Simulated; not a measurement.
# H₆NPSSi: a spread of methods and bases, part 2 of 2

Gaussian basis; the settings change from run to run. The steps go on from the part before.

## Step 8: HSE06/6-31G

This run has multiplicity 3, a point charge of -1.00 e beside it, D3(BJ) dispersion, the search for lower states set to light.

in.yaml reads:

```yaml
crystal:
  periodic: [false, false, false]
  atoms:
    - {symbol: N, position_ang: [-0.194347, 2.018762, -0.852069]}
    - {symbol: P, position_ang: [0.464448, 0.507272, -1.199862]}
    - {symbol: S, position_ang: [1.255625, -0.305860, 0.628416]}
    - {symbol: Si, position_ang: [-0.305183, -1.729372, 0.919662]}
    - {symbol: H, position_ang: [-1.180247, 2.011493, -0.640123]}
    - {symbol: H, position_ang: [0.308005, 2.662541, -0.258097]}
    - {symbol: H, position_ang: [1.737234, 0.967691, -1.616608]}
    - {symbol: H, position_ang: [-0.290724, -2.772998, -0.135614]}
    - {symbol: H, position_ang: [-0.078847, -2.351678, 2.248466]}
    - {symbol: H, position_ang: [-1.632763, -1.059050, 0.908629]}
basis:
  gaussian: {orbitals: 6-31G, point_charges: [{charge: -1.00, position_ang: [4.893, -0.528, 0.531]}]}
magnetization: {spin_polarized: true, initial_magnetization: 2}
hamiltonian: {xc: {name: HSE06}, dispersion: d3bj}
scf: {lower_state_search: light}
output: {forces: true}
```

On the command line:

```console
$ dft run in.yaml --threads 2 --pin off --events-out ev --progress --plain --max-ram 4352MiB
```

The log of the run:

```text
Functional definition: HSE06
  name "HSE06"
  cite "Heyd, Scuseria & Ernzerhof, J. Chem. Phys. 118, 8207 (2003) doi:10.1063/1.1564060"
  cite "Krukau, Vydrov, Izmaylov & Scuseria, J. Chem. Phys. 125, 224106 (2006) doi:10.1063/1.2404663"
  cite "Heyd & Scuseria, J. Chem. Phys. 120, 7274 (2004) doi:10.1063/1.1668634"
  cite "Ernzerhof & Perdew, J. Chem. Phys. 109, 3313 (1998) doi:10.1063/1.476928"
  cite "Perdew, Burke & Ernzerhof, Phys. Rev. Lett. 77, 3865 (1996) doi:10.1103/PhysRevLett.77.3865"
  parent pbe
  parameter a = 0.25
  parameter omega = 0.11/bohr
  # The whole range is PBE's own exchange, as in plane waves. The composition of these papers is wPBEh.
  exchange = pbe_x - a*pbe_x_sr(omega) + a*exact_x_sr(omega)
  correlation = pbe_c
747 factors; integrals over basis functions are off by at most 2.5e-4 eV
118 factors; integrals over basis functions are off by at most 4.1e-7 eV
mean field evaluation 1: about -29561.3019 eV, gradient 3.5e1 eV
mean field evaluation 2: about -29523.1993 eV, gradient 7.9e1 eV
mean field evaluation 4: about -29564.0656 eV, gradient 1.7e1 eV
mean field evaluation 8: about -29566.9495 eV, gradient 4.7e-1 eV
mean field evaluation 16: about -29567.0282 eV, gradient 2.8e-2 eV
mean field evaluation 32: about -29566.0145 eV, gradient 5.2e0 eV
mean field evaluation 64: about -29566.9829 eV, gradient 1.1e0 eV
mean field -29567.02852787 eV, -1086.5682571473 hartree, gradient 2.5e-6 eV, S^2 2.004714; 9 other end points of the search recorded, 0 dependent functions left out
the calculation of the forces begins
reference -29567.02856719 eV, -1086.5682585925 hartree; 30, 28 occupied and 30, 32 virtual orbitals, 747 factors
Total energy: -29567.23138249 eV, -1086.5757119174 hartree
Atom 0 at    -0.194347     2.018762    -0.852069 Å, force    -2.039084     2.295768     0.622875 eV/Å
Atom 1 at     0.464448     0.507272    -1.199862 Å, force    -0.289012     0.865477    -5.635012 eV/Å
Atom 2 at     1.255625    -0.305860     0.628416 Å, force     2.850994    -2.239600     4.714092 eV/Å
Atom 3 at    -0.305183    -1.729372     0.919662 Å, force    -0.514441    -0.958775     0.910953 eV/Å
Atom 4 at    -1.180247     2.011493    -0.640123 Å, force    -0.129981     0.145053     0.026981 eV/Å
Atom 5 at     0.308005     2.662541    -0.258097 Å, force     0.329504     0.182182    -0.354755 eV/Å
Atom 6 at     1.737234     0.967691    -1.616608 Å, force     0.335880    -0.053675    -0.229865 eV/Å
Atom 7 at    -0.290724    -2.772998    -0.135614 Å, force    -0.022486    -0.230994    -0.235902 eV/Å
Atom 8 at    -0.078847    -2.351678     2.248466 Å, force    -0.121058    -0.218794     0.261996 eV/Å
Atom 9 at    -1.632763    -1.059050     0.908629 Å, force    -0.455512     0.131864    -0.029405 eV/Å
Dipole moment:     0.060186     0.272707     0.141030 e Å
```

Run time: 9.5 s. Hardware: 2 threads of Intel Xeon Platinum 8375C at 2.90GHz, shared host.

Largest force 5.947 eV/Å, dipole 1.50 D, ⟨S²⟩ 2.005.

## Step 9: r2SCAN50/x2c-TZVPPall

Options: density fitting with def2-universal-jkfit, D3(BJ) with three-body dispersion, the search for lower states set to off.

Edit in.yaml of step 8 so:

```diff
@@ -14,6 +14,5 @@
 basis:
-  gaussian: {orbitals: 6-31G, point_charges: [{charge: -1.00, position_ang: [4.893, -0.528, 0.531]}]}
-magnetization: {spin_polarized: true, initial_magnetization: 2}
-hamiltonian: {xc: {name: HSE06}, dispersion: d3bj}
-scf: {lower_state_search: light}
+  gaussian: {orbitals: x2c-TZVPPall, fitting: {mean_field: def2-universal-jkfit}}
+hamiltonian: {xc: {name: r2SCAN50}, dispersion: d3bjatm}
+scf: {lower_state_search: off}
 output: {forces: true}
```

Launched as before.

The log of the run, shortened:

```text
Functional definition: r2SCAN50
  name "r2SCAN50"
  cite "Bursch, Neugebauer, Ehlert & Grimme, J. Chem. Phys. 156, 134105 (2022) doi:10.1063/5.0086040"
  cite "Furness, Kaplan, Ning, Perdew & Sun, J. Phys. Chem. Lett. 11, 8208 (2020) doi:10.1021/acs.jpclett.0c02405"
  cite "Furness, Kaplan, Ning, Perdew & Sun, J. Phys. Chem. Lett. 11, 9248 (2020) doi:10.1021/acs.jpclett.0c03077"
  parent r2scan
[...]
569 factors; integrals over basis functions are off by at most 1.3e0 eV
[...]
mean field -29657.39699202 eV, -1089.8892369512 hartree, gradient 6.6e-6 eV, S^2 0.000000; 0 other end points of the search recorded, 0 dependent functions left out
[...]
reference -29657.39699948 eV, -1089.8892372252 hartree; 29, 29 occupied and 212, 212 virtual orbitals, 569 factors
Total energy: -29657.50079681 eV, -1089.8930517068 hartree
Relativity: scalar
[...]
Atom 1 at     0.464448     0.507272    -1.199862 Å, force     0.226441     0.408900     0.218250 eV/Å
Atom 2 at     1.255625    -0.305860     0.628416 Å, force    -0.292947    -0.022642    -0.201793 eV/Å
Atom 3 at    -0.305183    -1.729372     0.919662 Å, force    -0.022981    -0.042881     0.035995 eV/Å
Atom 4 at    -1.180247     2.011493    -0.640123 Å, force     0.488748     0.000891    -0.090670 eV/Å
Atom 5 at     0.308005     2.662541    -0.258097 Å, force    -0.247562    -0.340083    -0.281178 eV/Å
Atom 6 at     1.737234     0.967691    -1.616608 Å, force    -0.284177    -0.110947     0.079424 eV/Å
Atom 7 at    -0.290724    -2.772998    -0.135614 Å, force     0.003554     0.188536     0.175950 eV/Å
Atom 8 at    -0.078847    -2.351678     2.248466 Å, force    -0.037721     0.106111    -0.228924 eV/Å
Atom 9 at    -1.632763    -1.059050     0.908629 Å, force     0.231084    -0.102787    -0.005381 eV/Å
Dipole moment:    -0.191279     0.274169     0.059634 e Å
Checks for a lower state left out: stability, starts, cluster_reference, orbital_swaps, neighbouring_geometries, increment
```

Wall time 4.3 s (2 threads of Intel Xeon Platinum 8375C at 2.90GHz, shared host); peak memory 0.36 GiB.

Largest force 0.516 eV/Å, dipole 1.63 D.

## Step 10: BHLYP/6-31G*

Edit in.yaml of step 9 so:

```diff
@@ -14,5 +14,4 @@
 basis:
-  gaussian: {orbitals: x2c-TZVPPall, fitting: {mean_field: def2-universal-jkfit}}
-hamiltonian: {xc: {name: r2SCAN50}, dispersion: d3bjatm}
-scf: {lower_state_search: off}
+  gaussian: {orbitals: "6-31G*"}
+hamiltonian: {xc: {name: BHLYP}}
 output: {forces: true}
```

Launched as before.

The log of the run, shortened:

```text
Functional definition: BHLYP
  name "BHLYP"
  cite "Becke, J. Chem. Phys. 98, 1372 (1993) doi:10.1063/1.464304"
  cite "Becke, Phys. Rev. A 38, 3098 (1988) doi:10.1103/PhysRevA.38.3098"
  cite "Lee, Yang & Parr, Phys. Rev. B 37, 785 (1988) doi:10.1103/PhysRevB.37.785"
[...]
826 factors; integrals over basis functions are off by at most 7.3e-4 eV
[...]
mean field -29587.69651062 eV, -1087.3277915044 hartree, gradient 8.6e-5 eV, S^2 0.000000; 0 other end points of the search recorded, 0 dependent functions left out
[...]
reference -29587.69668827 eV, -1087.3277980330 hartree; 29, 29 occupied and 55, 55 virtual orbitals, 826 factors
Total energy: -29587.69668827 eV, -1087.3277980330 hartree
Atom 0 at    -0.194347     2.018762    -0.852069 Å, force    -0.207099     0.251329     0.152693 eV/Å
Atom 1 at     0.464448     0.507272    -1.199862 Å, force     0.475601     0.147401    -0.295035 eV/Å
Atom 2 at     1.255625    -0.305860     0.628416 Å, force    -0.008337    -0.068189     0.101997 eV/Å
Atom 3 at    -0.305183    -1.729372     0.919662 Å, force    -0.161494    -0.295532     0.227583 eV/Å
Atom 4 at    -1.180247     2.011493    -0.640123 Å, force     0.196108     0.039455    -0.023527 eV/Å
Atom 5 at     0.308005     2.662541    -0.258097 Å, force    -0.114933    -0.112959    -0.095949 eV/Å
Atom 6 at     1.737234     0.967691    -1.616608 Å, force    -0.290444    -0.090807    -0.003685 eV/Å
Atom 7 at    -0.290724    -2.772998    -0.135614 Å, force    -0.013404     0.146330     0.141127 eV/Å
Atom 8 at    -0.078847    -2.351678     2.248466 Å, force    -0.050911     0.073184    -0.196766 eV/Å
Atom 9 at    -1.632763    -1.059050     0.908629 Å, force     0.174913    -0.090211    -0.008438 eV/Å
Dipole moment:    -0.275869     0.247979     0.048552 e Å
```

Wall time 2 s (2 threads of Intel Xeon Platinum 8375C at 2.90GHz, shared host).

Largest force 0.579 eV/Å, dipole 1.80 D.

## Step 11: All runs side by side

| level | charge | multiplicity | geometry | functions | energy (eV) | time |
| --- | --- | --- | --- | --- | --- | --- |
| B97M-V/cc-pVTZ | 0 | 1 | relaxed | 216 | -29585.156 | 9.5 s |
| BCCD(T)/def2-SVPD | 0 | 1 | relaxed | 143 | -29538.015 | 5.1 min |
| wPBEh/6-31G* | 0 | 3 | relaxed | 84 | -29572.986 | 12 s |
| wB97M-V/cc-pVTZ-DK | 0 | 1 | shaken | 216 | -29654.169 | 26 s |
| B97/cc-pVDZ | 0 | 1 | relaxed | 98 | -29586.272 | 4.7 s |
| r2SCAN50/def2-mTZVP | 0 | 1 | shaken | 103 | -29586.970 | 6.5 s |
| HSE06/6-31G | 0 | 3 | relaxed, point charge | 60 | -29567.231 | 9.5 s |
| r2SCAN50/x2c-TZVPPall | 0 | 1 | relaxed | 241 | -29657.501 | 4.3 s |
| BHLYP/6-31G* | 0 | 1 | relaxed | 84 | -29587.697 | 2 s |

## Step 12: Results

What follows sums up all 2 parts.

```
                                         quantity                       value
                                             runs                           9
                                         quickest           BHLYP/6-31G*, 2 s
                                          slowest  BCCD(T)/def2-SVPD, 5.1 min
spread of total energies, same state and geometry                    119.5 eV
                  dipole, same state and geometry              1.63 to 1.80 D
```

In words: Run time spans a factor of 155, from BHLYP/6-31G* to BCCD(T)/def2-SVPD. The jobs differ in tasks and options as well as level. Total energies at one charge and spin differ by 119 eV between levels, so only differences within one level mean anything. Some of these runs are scalar-relativistic and others not, which shifts the totals of all-electron atoms past neon by eV; core potentials, where a basis has them, take the core out of the total altogether. At the PBE0-D4/def2-TZVP geometry and in the same state, runs without warnings or point charges leave forces up to 0.58 eV/Å (BHLYP/6-31G*), against 11.5 eV/Å where the atoms were moved.
